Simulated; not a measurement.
# Ge: what changed settings do

The task: vary one input for Ge at random, run each variation, and where one fails, undo its changes one group at a time.

Program: an electronic-structure code. Level of theory: DFT PBE, scalar-relativistic, plane waves, PAW for the reference; the trials change it, as their inputs show. These are calculated values, not measurements.

5 further runs of the same task are left out: 3 that didn't finish, 2 set aside as unsound or not needed.

## Step 1: The structure to begin with

It takes space group Imma (No. 74, orthorhombic). The conventional cell has a = 4.992 Å, b = 5.302 Å, c = 2.874 Å, α = 90.00°, β = 90.00°, γ = 90.00°. Around Ge (site symmetry mm2) lie 6 Ge at 2.68 to 2.87 Å.

As a file:

```
Ge
1.0
    -2.49590    2.65086    1.43695
     2.49590   -2.65086    1.43695
     2.49590    2.65086   -1.43695
Ge
2
Direct
  0.18594 0.93594 0.25000
  0.81406 0.06406 0.75000
```

Source of the structure: the Materials Project (structure only). It is taken as it stands there.

## Step 2: The reference input

Input file input.yaml:

```yaml
crystal:
  lattice:
    - [-2.495898, 2.650863, 1.436947]
    - [2.495898, -2.650863, 1.436947]
    - [2.495898, 2.650863, -1.436947]
  atoms:
    - { symbol: Ge, position: [0.185943, 0.935943, 0.25] }
    - { symbol: Ge, position: [0.814057, 0.064057, 0.75] }
basis:
  ecutwfc: 420
kpoints:
  mp_grid: { grid: [6, 6, 6] }
hamiltonian:
  xc: pbe
scf:
  occupations: { method: gaussian, width: 0.1 }
output:
  forces: true
  stress: true
  eigenvalues: true
```

Its results, from an earlier run: -4294.7487 eV/atom at zero smearing, pressure 1.84 GPa, largest force 0.017 eV/Å, no gap on the mesh, in 6 SCF cycles and 4.7 s.

The inputs are trials, many of them unsound on purpose. Their numbers show the effect of the settings and aren't properties of the material. Energies are extrapolated to zero smearing. Many trials also carry a cap on SCF cycles, which stays when other changes are undone.

## Step 3: Trial 1

input.yaml, as its differences from that of step 2:

```diff
@@ -11,3 +11,3 @@
 kpoints:
-  mp_grid: { grid: [6, 6, 6] }
+  mp_grid: { grid: [2, 2, 2] }
 hamiltonian:
@@ -15,3 +15,6 @@
 scf:
-  occupations: { method: gaussian, width: 0.1 }
+  occupations: { method: tetrahedron, width: 0.05 }
+  n_extra_bands: 20
+  max_iter: 30
+  convergence: { dr2_threshold: "1e-8 eV" }
 output:
```

Started as:

```sh
$ dft run input.yaml --threads 1 --pin off --max-ram 1331MiB --backend cpu --events-out ev --progress --plain --runs-dir out
```

The log of the run, shortened:

```text
Warning: output.forces, output.stress, relax.cell or npt_langevin: where a Kohn–Sham band that disperses or a degenerate level is filled in part under the method tetrahedron, the forces or the stress that this run publishes need not agree with its energy (scf.occupations.method in the [...]
Warning: scf.occupations.width is set but nothing reads it: it is the width of a smearing, and this deck's scf.occupations.method fills the bands without one; leave width out of the next deck (a restart compares it), or set method to a smearing (fermi_dirac, gaussian, methfessel_paxton, cold)
Warning: output.stress: scf.convergence.dr2_threshold = 1e-8 eV is looser than the 2e-10 eV advised for a printed stress (1e-10 eV for each atom of the cell: 2). What an SCF threshold leaves in a stress goes as its square root, and in the free energy as the threshold itself, and one [...]
Warning: RAYON_NUM_THREADS=1 ignored (pool sized by the plan → 1); use --threads N
scf.n_extra_bands = 20 over 14 filled bands (N_el = 28.0): the run solves 34 bands
[...]
Pseudopotentials: kind: paw
Pseudopotential: Ge, paw, valence charge 14, recommended cutoff 420 eV (normal), Ge.paw
Functional definition: PBE
[...]
Crystal: 2 atoms, lattice volume = 38.029 Å³
Basis set: ecut = 420 eV, 765 PW (Γ), exchange–correlation on 54×54×54 points (8 copies of the dense FFT grid, shifted against one another)
Bands: 34, of which v1, the nominal top of the filled ones, is band 14 counted from 1 (13 counted from 0)
Symmetry: 8 space group operations
Space group: Imma (ITA 74), of the structure as read, at distance tolerance 3.4e-5 Å
k-points: 5 of 8
[...]
SCF iter   1: F=—  HF=-8589.878006 eV  |F-HF|=—  |Δ(HF+E_count)|=         —  Δρ=1.37e-2  dr2=9.27e-2  ethr=1.77e-3  ⟨swp⟩=6.0  Hψ=715  notcnv=0  defer=26
[...]
SCF iter   8: F=-8589.866456 eV  HF=-8589.866456 eV  |F-HF|=3.71e-10  |Δ(HF+E_count)|=   6.85e-6  Δρ=1.95e-6  dr2=1.54e-9  ethr=3.57e-11  ⟨swp⟩=7.4  Hψ=711  notcnv=0
[...]
SCF converged after 8 iterations
Stability not checked: this state was not tested for a lower state beside it, because cold or Methfessel-Paxton smearing, or corrected tetrahedra, fill the levels in a way that the test cannot read (fill_not_monotonic; see scf.lower_state_search)
Free energy (F): -8589.866456 eV
[...]
E sigma→0 (E₀):  -8589.866456 eV
Entropy (-TS):   -0.167476 eV (-83.738 meV/atom)
Fermi energy:    10.363187 eV
[...]
--- Forces (eV/Å), atoms counted from 1 ---
  atom   1  Ge     0.00000000     0.00000000    -0.32237323
  atom   2  Ge     0.00000000     0.00000000     0.32237323
[...]
--- Stress (GPa, compression-positive) ---
       12.525190       0.000000       0.000000
        0.000000      25.052502       0.000000
        0.000000       0.000000     -16.069153
  P = ⅓ Tr σ = 7.1695 GPa (71.695 kbar)
--- Band table (eV; the first three rows and the last of 5) ---
[...]
```

Wall time 2.7 s (1 thread of an x86-64 CPU, shared host); peak memory 0.28 GiB.

The run converges in 8 SCF iterations on 5 irreducible k-points: energy 185 meV per atom below the reference, pressure 7.17 GPa, largest force 0.322 eV/Å, no gap on the mesh. It warns that forces and stress under tetrahedra may miss the energy's slope; that the typed SCF threshold is loose for the stress.

## Step 4: Trial 2

Input file input.yaml:

```yaml
crystal:
  lattice:
    - [-2.495898, 2.650863, 1.436947]
    - [2.495898, -2.650863, 1.436947]
    - [2.495898, 2.650863, -1.436947]
  atoms:
    - { symbol: Ge, position: [0.185943, 0.935943, 0.25] }
    - { symbol: Ge, position: [0.814057, 0.064057, 0.75] }
total_charge: 31
basis: {}
kpoints:
  mp_grid: { grid: [2, 2, 2], shift: [0.5, 0.5, 0.5] }
  band_path: { path: [VBM, CBM], npoints: 5 }
hamiltonian:
  xc: lda
  dispersion: d4
  pseudopotentials: { kind: nc }
scf:
  occupations: { method: tetrahedron }
  max_iter: 60
output:
  forces: true
  stress: true
  eigenvalues: true
```

Started as:

```sh
$ dft run input.yaml --threads 1 --pin off --max-ram 1331MiB --backend cpu --events-out ev --progress --plain --runs-dir out
```

The log of the run:

```text
Error: inconsistent input (total_charge): 31 leaves -3.000 electrons of the 28 valence electrons — a charged cell must keep at least one electron
```

It took 0.19 s on 1 thread, shared host; peak memory 0.08 GiB.

The program refuses the input.

## Step 5: Trial 2, with the charge set back

input.yaml, as its differences from that of step 4:

```diff
@@ -8,3 +8,2 @@
     - { symbol: Ge, position: [0.814057, 0.064057, 0.75] }
-total_charge: 31
 basis: {}
```

Started as:

```sh
$ dft run input.yaml --threads 1 --pin off --max-ram 1331MiB --backend cpu --events-out ev --progress --plain --runs-dir out
```

The log of the run:

```text
Warning: output.forces, output.stress, relax.cell or npt_langevin: where a Kohn–Sham band that disperses or a degenerate level is filled in part under the method tetrahedron, the forces or the stress that this run publishes need not agree with its energy (scf.occupations.method in the input reference, under Limitations); prefer a smearing scheme for the forces or the stress
Warning: the engine holds no damping parameters fitted to this dispersion correction and functional, so the run takes those fitted to pbe (hamiltonian.dispersion, under Limitations)
Warning: RAYON_NUM_THREADS=1 ignored (pool sized by the plan → 1); use --threads N
band count auto-derived: 21 (N_el = 28.0; filled up to band 14; 18 by the electrons, moments and atoms)
Engine: dft, x86_64-unknown-linux-gnu
Pseudopotentials: kind: nc
Pseudopotential: Ge, nc, valence charge 14, recommended cutoff 1061.244064 eV (normal), Ge.nc.paw (PseudoDojo's, or run here from an input of PseudoDojo's: the run reads no file of this project's for it)
Functional definition: SPW92
  exchange = slater_x
  correlation = pw_c
Crystal: 2 atoms, lattice volume = 38.029 Å³
Basis set: ecut = 1061.244064 eV, 2985 PW (Γ)
Bands: 21, of which v1, the nominal top of the filled ones, is band 14 counted from 1 (13 counted from 0)
Symmetry: 8 space group operations
Space group: Imma (ITA 74), of the structure as read, at distance tolerance 3.4e-5 Å
k-points: 4 of 8
Non-local potential: Ge, projectors of the file, l = 0: 2, l = 1: 2, l = 2: 2
Initial density: superposition of atomic densities (chi_scale 0.1, normalization cell)
Initial wavefunctions: pseudopotential atomic-orbital guess
Functional: x = slater, c = lda
SCF iter   1: F=—  HF=-4858.429229 eV  |F-HF|=—  |Δ(HF+E_count)|=         —  Δρ=1.82e-2  dr2=1.14e-1  ethr=3.10e-3  ⟨swp⟩=5.5  Hψ=396  notcnv=0
preconditioner: auto → Kerker (q_TF=auto, 2.593 Å⁻¹)  [metal: no gap  n_scr=16 (ndim 8)  ℏωp=31.9 eV  f_vac=0.000]
SCF iter   2: F=—  HF=-4858.400835 eV  |F-HF|=—  |Δ(HF+E_count)|=   2.84e-2  Δρ=1.11e-2  dr2=4.26e-2  ethr=4.06e-4  ⟨swp⟩=2.0  Hψ=135  notcnv=0  defer=4
SCF iter   3: F=—  HF=-4858.385808 eV  |F-HF|=—  |Δ(HF+E_count)|=   1.50e-2  Δρ=1.70e-3  dr2=3.71e-4  ethr=1.52e-4  ⟨swp⟩=3.0  Hψ=159  notcnv=0  defer=4
SCF iter   4: F=—  HF=-4858.385774 eV  |F-HF|=—  |Δ(HF+E_count)|=   3.34e-5  Δρ=3.39e-4  dr2=1.75e-5  ethr=1.32e-6  ⟨swp⟩=2.0  Hψ=157  notcnv=0  defer=4
SCF iter   5: F=—  HF=-4858.385753 eV  |F-HF|=—  |Δ(HF+E_count)|=   2.13e-5  Δρ=6.73e-5  dr2=1.60e-6  ethr=6.24e-8  ⟨swp⟩=2.0  Hψ=159  notcnv=0  defer=4
SCF iter   6: F=-4858.385751 eV  HF=-4858.385751 eV  |F-HF|=3.58e-9  |Δ(HF+E_count)|=   2.42e-6  Δρ=1.10e-5  dr2=4.39e-8  ethr=3.57e-10  ⟨swp⟩=6.5  Hψ=383  notcnv=0
SCF 1 converged in 6 iterations: F = -4858.385751 eV  dr2 = 4.39e-8
NSCF: frozen V_eff on 46 k-points
NSCF: frozen V_eff on 46 k-points
NSCF: frozen V_eff on 46 k-points
NSCF: frozen V_eff on 46 k-points
NSCF: frozen V_eff on 37 k-points
NSCF: frozen V_eff on 21 k-points
NSCF: frozen V_eff on 46 k-points
NSCF: frozen V_eff on 13 k-points
NSCF: frozen V_eff on 32 k-points
NSCF: frozen V_eff on 45 k-points
NSCF: frozen V_eff on 44 k-points
NSCF: frozen V_eff on 41 k-points
NSCF: frozen V_eff on 19 k-points
NSCF: frozen V_eff on 20 k-points
NSCF: frozen V_eff on 24 k-points
```

Run time: 45 s. Hardware: 1 thread of an x86-64 CPU, shared host.

Time ran out before the run ended; nothing from it is used below.

The trial was not followed further.

## Step 6: Trial 3

input.yaml, as its differences from that of step 2:

```diff
@@ -11,3 +11,3 @@
 kpoints:
-  mp_grid: { grid: [6, 6, 6] }
+  mp_grid: { grid: [1, 4, 4] }
 hamiltonian:
@@ -16,2 +16,4 @@
   occupations: { method: gaussian, width: 0.1 }
+  max_iter: 30
+  convergence: { dr2_threshold: "1e-7 eV" }
 output:
```

Started as:

```sh
$ dft run input.yaml --threads 1 --pin off --max-ram 1331MiB --backend cpu --events-out ev --progress --plain --runs-dir out
```

The log of the run, shortened:

```text
Warning: crystal.symmetry: narrowed to the stabiliser of the k-point mesh — unitary ops 8 → 2; excluded 6 operations that carry a point of the 1×4×4 mesh (shift [0, 0, 0]) off the mesh (the run samples exactly the mesh kpoints.mp_grid names, as under crystal.symmetry.detect: false, and [...]
Warning: output.stress: scf.convergence.dr2_threshold = 1e-7 eV (the SCF's general default) is looser than the 2e-10 eV advised for a printed stress (1e-10 eV for each atom of the cell: 2). What an SCF threshold leaves in a stress goes as its square root, and in the free energy as the [...]
Warning: RAYON_NUM_THREADS=1 ignored (pool sized by the plan → 1); use --threads N
[...]
Pseudopotentials: kind: paw
Pseudopotential: Ge, paw, valence charge 14, recommended cutoff 420 eV (normal), Ge.paw
Functional definition: PBE
[...]
Crystal: 2 atoms, lattice volume = 38.029 Å³
Basis set: ecut = 420 eV, 765 PW (Γ), exchange–correlation on 54×54×54 points (8 copies of the dense FFT grid, shifted against one another)
Bands: 18, of which v1, the nominal top of the filled ones, is band 14 counted from 1 (13 counted from 0)
Symmetry: 2 space group operations
k-points: 10 of 16
[...]
SCF iter   1: F=—  HF=-8586.328168 eV  |F-HF|=—  |Δ(HF+E_count)|=         —  Δρ=1.07e-2  dr2=5.72e-2  ethr=1.77e-3  ⟨swp⟩=5.1  Hψ=737  notcnv=0
[...]
SCF iter   6: F=-8586.317002 eV  HF=-8586.317002 eV  |F-HF|=9.42e-9  |Δ(HF+E_count)|=   8.36e-7  Δρ=1.50e-5  dr2=8.43e-8  ethr=3.57e-10  ⟨swp⟩=3.5  Hψ=800  notcnv=0
[...]
SCF converged after 6 iterations
Free energy (F): -8586.317002 eV
[...]
E sigma→0 (E₀):  -8586.313317 eV
Entropy (-TS):   -0.007372 eV (-3.686 meV/atom)
Fermi energy:    11.391506 eV
[...]
--- Forces (eV/Å), atoms counted from 1 ---
  atom   1  Ge     0.07519277    -0.38032715    -0.21502839
  atom   2  Ge    -0.07519277     0.38032715     0.21502839
[...]
--- Stress (GPa, compression-positive) ---
       18.953109     -14.232828     -12.103918
      -14.232827      20.498992       3.811759
      -12.103918       3.811761       7.802782
  P = ⅓ Tr σ = 15.7516 GPa (157.516 kbar)
--- Band table (eV; the first three rows and the last of 10) ---
  k-point 0: bands = ["-13.7399", "-13.6737", "-13.6468", "-13.6399", "-13.6148", "-13.5678", "-13.5194", "-13.5185", "-13.4862", "-13.4230", "-2.2272", "7.0947", "8.4985", "8.9595", "14.3126", "17.8204", "18.0745", "18.7932"]
[...]
```

It took 2.1 s on 1 thread of an x86-64 CPU, shared host; peak memory 0.29 GiB.

The run converges in 6 SCF iterations on 10 irreducible k-points: energy 1.59 eV per atom above the reference, pressure 15.75 GPa, largest force 0.443 eV/Å, no gap on the mesh. It warns that the mesh lowers the symmetry; that the typed SCF threshold is loose for the stress.

## Step 7: Trial 4

input.yaml is that of step 2.

Started as:

```sh
$ dft run input.yaml --threads 1 --pin off --max-ram 1331MiB --backend cpu --events-out ev --progress --plain --runs-dir out
```

The log of the run, shortened:

```text
Warning: RAYON_NUM_THREADS=1 ignored (pool sized by the plan → 1); use --threads N
[...]
Pseudopotentials: kind: paw
Pseudopotential: Ge, paw, valence charge 14, recommended cutoff 420 eV (normal), Ge.paw
Functional definition: PBE
[...]
Crystal: 2 atoms, lattice volume = 38.029 Å³
Basis set: ecut = 420 eV, 765 PW (Γ), exchange–correlation on 54×54×54 points (8 copies of the dense FFT grid, shifted against one another)
Bands: 18, of which v1, the nominal top of the filled ones, is band 14 counted from 1 (13 counted from 0)
Symmetry: 8 space group operations
Space group: Imma (ITA 74), of the structure as read, at distance tolerance 3.4e-5 Å
k-points: 46 of 216
[...]
SCF iter   1: F=—  HF=-8589.500004 eV  |F-HF|=—  |Δ(HF+E_count)|=         —  Δρ=1.30e-3  dr2=3.90e-4  ethr=1.77e-3  ⟨swp⟩=5.1  Hψ=3414  notcnv=0
[...]
SCF iter   6: F=-8589.499598 eV  HF=-8589.499598 eV  |F-HF|=9.29e-9  |Δ(HF+E_count)|=   1.34e-7  Δρ=6.63e-6  dr2=1.11e-8  ethr=3.57e-10  ⟨swp⟩=4.3  Hψ=2576  notcnv=0
[...]
SCF converged after 6 iterations
Free energy (F): -8589.499598 eV
[...]
E sigma→0 (E₀):  -8589.497444 eV
Entropy (-TS):   -0.004309 eV (-2.155 meV/atom)
Fermi energy:    11.009417 eV
[...]
--- Forces (eV/Å), atoms counted from 1 ---
  atom   1  Ge     0.00000000     0.00000000    -0.01668867
  atom   2  Ge     0.00000000     0.00000000     0.01668867
[...]
--- Stress (GPa, compression-positive) ---
        0.358916       0.000000       0.000000
        0.000000       6.186055       0.000000
        0.000000       0.000000      -1.030455
  P = ⅓ Tr σ = 1.8382 GPa (18.382 kbar)
--- Band table (eV; the first three rows and the last of 46) ---
  k-point 0: bands = ["-13.9109", "-13.8428", "-13.8408", "-13.8310", "-13.8042", "-13.7635", "-13.7079", "-13.7005", "-13.6693", "-13.5992", "-2.2831", "6.9993", "8.4647", "8.9213", "14.2815", "17.7717", "17.9884", "18.7121"]
[...]
```

Wall time 4.5 s (1 thread of an x86-64 CPU, shared host); peak memory 0.32 GiB.

The run converges in 6 SCF iterations on 46 irreducible k-points: the reference's energy to 0.01 meV per atom, pressure 1.84 GPa, largest force 0.017 eV/Å, no gap on the mesh.

## Step 8: Trial 5

input.yaml, as its differences from that of step 2:

```diff
@@ -11,7 +11,8 @@
 kpoints:
-  mp_grid: { grid: [6, 6, 6] }
+  mp_grid: { grid: [4, 1, 2] }
 hamiltonian:
-  xc: pbe
+  xc: mbj
 scf:
-  occupations: { method: gaussian, width: 0.1 }
+  occupations: { method: cold, width: 0.026 }
+  max_iter: 97
 output:
```

Started as:

```sh
$ dft run input.yaml --threads 1 --pin off --max-ram 1331MiB --backend cpu --events-out ev --progress --plain --runs-dir out
```

The log of the run:

```text
Error: YAML parse error: error: line 14 column 7: hamiltonian.xc: unknown variant `mbj`, expected one of `lda`, `lda-pw`, `pw92`, `pbe`, `pbesol`, `rpbe`, `revpbe`, `blyp`, `pbe0`, `revpbe0`, `b3lyp`, `b3lyp5`, `hse06`, `wpbeh`, `hiss`, `lc_wpbe`, `cam_b3lyp`, `hf`, `r2scan`, `r2scanh`, `r2scan0`, `r2scan50`
  --> <input>:14:7
   |
12 |   mp_grid: { grid: [4, 1, 2] }
13 | hamiltonian:
14 |   xc: mbj
   |       ^ hamiltonian.xc: unknown variant `mbj`, expected one of `lda`, `lda-pw`, `pw92`, `pbe`, `pbesol`, `rpbe`, `revpbe`, `blyp`, `pbe0`, `revpbe0`, `b3lyp`, `b3lyp5`, `hse06`, `wpbeh`, `hiss`, `lc_wpbe`, `cam_b3lyp`, `hf`, `r2scan`, `r2scanh`, `r2scan0`, `r2scan50`
15 | scf:
16 |   occupations: { method: cold, width: 0.026 }
   |
```

Run time: 0.06 s. Hardware: 1 thread, shared host; peak memory 0.05 GiB.

The program refuses the input.

## Step 9: Trial 5, with the functional set back

input.yaml, as its differences from that of step 8:

```diff
@@ -13,3 +13,3 @@
 hamiltonian:
-  xc: mbj
+  xc: pbe
 scf:
```

Started as:

```sh
$ dft run input.yaml --threads 1 --pin off --max-ram 1331MiB --backend cpu --events-out ev --progress --plain --runs-dir out
```

The log of the run, shortened:

```text
Warning: crystal.symmetry: narrowed to the stabiliser of the k-point mesh — unitary ops 8 → 2; excluded 6 operations that carry a point of the 4×1×2 mesh (shift [0, 0, 0]) off the mesh (the run samples exactly the mesh kpoints.mp_grid names, as under crystal.symmetry.detect: false, and [...]
Warning: RAYON_NUM_THREADS=1 ignored (pool sized by the plan → 1); use --threads N
[...]
Pseudopotentials: kind: paw
Pseudopotential: Ge, paw, valence charge 14, recommended cutoff 420 eV (normal), Ge.paw
Functional definition: PBE
[...]
Crystal: 2 atoms, lattice volume = 38.029 Å³
Basis set: ecut = 420 eV, 765 PW (Γ), exchange–correlation on 54×54×54 points (8 copies of the dense FFT grid, shifted against one another)
Bands: 18, of which v1, the nominal top of the filled ones, is band 14 counted from 1 (13 counted from 0)
Symmetry: 2 space group operations
k-points: 6 of 8
[...]
SCF iter   1: F=—  HF=-8586.486238 eV  |F-HF|=—  |Δ(HF+E_count)|=         —  Δρ=1.55e-2  dr2=1.24e-1  ethr=1.77e-3  ⟨swp⟩=5.7  Hψ=454  notcnv=0
[...]
Free energy (F): -8586.455276 eV
[...]
E sigma→0 (E₀):  -8586.455630 eV
Entropy (-TS):   0.001060 eV (0.530 meV/atom)
Fermi energy:    11.374873 eV
Step filling:    the computed levels leave a gap of 0.1383 eV = 5.3 smearing widths at the electron count; against every level under it full and every level over it empty, smearing changes F+E_penalty+E_count by +1.060 meV and its σ→0 estimate by +0.707 meV
[...]
--- Forces (eV/Å), atoms counted from 1 ---
  atom   1  Ge     0.33072698     0.34106019    -0.32678782
  atom   2  Ge    -0.33072698    -0.34106019     0.32678782
[...]
--- Stress (GPa, compression-positive) ---
       11.839580       0.307643       3.029499
        0.307642      17.430618       1.775632
        3.029499       1.775631      16.259976
  P = ⅓ Tr σ = 15.1767 GPa (151.767 kbar)
--- Band table (eV; the first three rows and the last of 6) ---
  k-point 0: bands = ["-13.7463", "-13.6766", "-13.5964", "-13.5889", "-13.5653", "-13.5430", "-13.5122", "-13.4733", "-13.4601", "-13.4148", "-2.2083", "7.1407", "8.5503", "8.8994", "14.3103", "17.8103", "18.1340", "18.8340"]
[...]
```

Wall time 1.9 s (1 thread of an x86-64 CPU, shared host); peak memory 0.28 GiB.

It warns that the mesh lowers the symmetry.

## Step 10: Trial 6

Input file input.yaml:

```yaml
crystal:
  lattice:
    - [-2.3370852371, 2.4821898904, 1.3455147687]
    - [2.3370852371, -2.4821898904, 1.3455147687]
    - [2.3370852371, 2.4821898904, -1.3455147687]
  atoms:
    - { symbol: Ge, position: [0.185943, 0.935943, 0.25] }
    - { symbol: Ge, position: [0.814057, 0.064057, 0.75] }
basis:
  ecutwfc: "17 Ha"
kpoints:
  mp_grid: { grid: [6, 6, 6] }
hamiltonian:
  xc: pbe
  pseudopotentials: { kind: nc, source: vasp }
scf:
  occupations: { method: gaussian, width: 0.1 }
  n_extra_bands: 0
  max_iter: 20
output:
  forces: true
  stress: true
  eigenvalues: true
```

Started as:

```sh
$ dft run input.yaml --threads 1 --pin off --max-ram 1331MiB --backend cpu --events-out ev --progress --plain --runs-dir out
```

The log of the run:

```text
Error: YAML parse error: error: line 15 column 41: unknown variant `vasp`, expected one of jth, dft, spms
  --> <input>:15:41
   |
13 | hamiltonian:
14 |   xc: pbe
15 |   pseudopotentials: { kind: nc, source: vasp }
   |                                         ^ unknown variant `vasp`, expected one of jth, dft, spms
16 | scf:
17 |   occupations: { method: gaussian, width: 0.1 }
   |
```

It took 0.08 s on 1 thread, shared host; peak memory 0.05 GiB.

The program refuses the input.

(Continued in part 2 of 2.)
